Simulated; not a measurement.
**Molecular dynamics of H15S8**

Input:

```yaml
accuracy: low
crystal:
  lattice:
    - [-4.505948, 4.505948, 6.123301]
    - [4.505948, -4.505948, 6.123301]
    - [4.505948, 4.505948, -6.123301]
  atoms:
    - { symbol: H, position: [0.626192, 0.766542, 0.294979] }
    - { symbol: H, position: [0.778437, 0.983458, 0.35965] }
    - { symbol: H, position: [0.278437, 0.918787, 0.794979] }
    - { symbol: H, position: [0.971563, 0.266542, 0.14035] }
    - { symbol: H, position: [0.471563, 0.331213, 0.705021] }
    - { symbol: H, position: [0.623808, 0.418787, 0.64035] }
    - { symbol: H, position: [0.123808, 0.483458, 0.205021] }
    - { symbol: H, position: [0.168787, 0.028437, 0.294979] }
    - { symbol: H, position: [0.233458, 0.528437, 0.85965] }
    - { symbol: H, position: [0.016542, 0.376192, 0.794979] }
    - { symbol: H, position: [0.081213, 0.876192, 0.35965] }
    - { symbol: H, position: [0.733458, 0.873808, 0.705021] }
    - { symbol: H, position: [0.668787, 0.373808, 0.14035] }
    - { symbol: H, position: [0.581213, 0.221563, 0.205021] }
    - { symbol: H, position: [0.516542, 0.721563, 0.64035] }
    - { symbol: S, position: [0.125, 0.849057, 0.224057] }
    - { symbol: S, position: [0.625, 0.400943, 0.275943] }
    - { symbol: S, position: [0.125, 0.349057, 0.724057] }
    - { symbol: S, position: [0.625, 0.900943, 0.775943] }
    - { symbol: S, position: [0.150943, 0.375, 0.275943] }
    - { symbol: S, position: [0.599057, 0.875, 0.224057] }
    - { symbol: S, position: [0.650943, 0.375, 0.775943] }
    - { symbol: S, position: [0.099057, 0.875, 0.724057] }
basis:
  ecutwfc: 420.0
kpoints:
  mp_grid: { grid: [2, 2, 2] }
hamiltonian:
  xc: pbe
  dispersion: d3bj
scf:
  occupations: { method: fermi_dirac, width: 0.05 }
  lower_state_search: "off"
md:
  timestep: 0.5
  n_steps: 90
  ensemble: nvt_nose_hoover
  temperature: 1500.0
  initial_velocities: maxwell_boltzmann
  seed: 869944
  nose_hoover: { tau: 100.0, chain_length: 1 }
```

Launched with:

```bash
$ dft run input.yaml --threads 1 --pin off --max-ram 3072MiB --backend cpu --events-out ev --progress --plain --runs-dir out
```

It starts from an unrelaxed structure (largest force component 0.18 eV/Å).

Output, in part (step lines):

```
md step     0: t =     0.00 fs  T =  1500.0 K  F+E_penalty+E_count = -7456.46306908 eV  E_kin = 4.265580 eV  conserved = -7452.19748912 eV  (15 SCF iters)
md step     1: t =     0.50 fs  T =  1470.9 K  F+E_penalty+E_count = -7456.37939361 eV  E_kin = 4.182706 eV  conserved = -7452.19668776 eV  (10 SCF iters)
md step     2: t =     1.00 fs  T =  1392.1 K  F+E_penalty+E_count = -7456.15173956 eV  E_kin = 3.958676 eV  conserved = -7452.19306900 eV  (11 SCF iters)
md step     3: t =     1.50 fs  T =  1284.4 K  F+E_penalty+E_count = -7455.83942879 eV  E_kin = 3.652376 eV  conserved = -7452.18707697 eV  (11 SCF iters)
md step     4: t =     2.00 fs  T =  1180.0 K  F+E_penalty+E_count = -7455.53638709 eV  E_kin = 3.355694 eV  conserved = -7452.18076041 eV  (11 SCF iters)
md step     5: t =     2.50 fs  T =  1112.0 K  F+E_penalty+E_count = -7455.33925942 eV  E_kin = 3.162222 eV  conserved = -7452.17717765 eV  (7 SCF iters)
md step     6: t =     3.00 fs  T =  1098.8 K  F+E_penalty+E_count = -7455.30262047 eV  E_kin = 3.124694 eV  conserved = -7452.17817806 eV  (6 SCF iters)
md step     7: t =     3.50 fs  T =  1135.9 K  F+E_penalty+E_count = -7455.41243970 eV  E_kin = 3.230104 eV  conserved = -7452.18274243 eV  (6 SCF iters)
[... lines left out ...]
```

The steps, from the saved trajectory:

```csv
time (fs),T (K),potential energy less start (eV),conserved less start (meV/atom)
0.0,1500,0.000,0.00
1.5,1284,0.624,0.45
3.0,1099,1.160,0.84
4.5,1264,0.678,0.26
6.0,1305,0.564,0.30
7.5,1162,0.974,0.47
9.0,1015,1.397,0.61
10.5,1052,1.296,0.74
12.0,1353,0.432,0.30
13.5,1505,-0.002,0.05
15.0,1286,0.636,0.57
16.5,1188,0.922,0.75
18.0,1361,0.420,0.21
19.5,1341,0.484,0.32
21.0,1151,1.032,0.51
22.5,1001,1.465,0.65
24.0,1068,1.280,0.69
25.5,1344,0.489,0.27
27.0,1436,0.230,0.14
28.5,1235,0.817,0.59
30.0,1181,0.977,0.69
31.5,1350,0.493,0.20
33.0,1316,0.598,0.36
34.5,1146,1.093,0.54
36.0,1038,1.408,0.63
37.5,1119,1.182,0.64
39.0,1357,0.505,0.24
40.5,1394,0.408,0.22
42.0,1224,0.908,0.65
43.5,1253,0.831,0.56
45.0,1399,0.416,0.21
```

The run went to its last step. The conserved energy stayed within 0.89 meV per atom of its start (net change 0.21 meV per atom), so the integration is sound. The mean temperature of the second half is 17 % below the set value. A run of 0.045 ps of so small a system gives no equilibrium averages. Limits of this set-up: coarse k mesh, odd electron count without spin, low accuracy level.

Mean squared displacements from the first frame to the last, about the centre of mass: H 3.06 Å², S 0.15 Å².

Last frame:

```xyz
23
Lattice="-4.5059 4.5059 6.1233 4.5059 -4.5059 6.1233 4.5059 4.5059 -6.1233" Properties=species:S:1:pos:R:3
H 3.073 -1.450 6.857
H 1.338 -0.885 7.137
H 6.453 -1.309 1.467
H -1.852 3.640 9.125
H 1.951 3.429 1.460
H 3.189 4.862 0.954
H 3.317 0.937 2.518
H 1.081 2.761 -1.284
H 4.444 0.867 -1.456
H 5.728 2.267 -1.723
H 4.436 -0.593 3.788
H 4.463 3.114 5.755
H -0.363 2.011 5.292
H -0.993 1.908 3.535
H 3.418 1.420 5.248
S 4.247 -1.750 4.468
S 0.226 2.137 4.094
S 4.396 2.235 -1.535
S 4.493 2.061 4.662
S 2.482 -0.007 1.953
S 2.465 -0.375 7.530
S 2.096 4.750 1.794
S 6.579 0.067 1.518
```

Run time: 11 min on 1 thread of Arm Neoverse V2, on a shared host, peak memory 0.77 GiB.
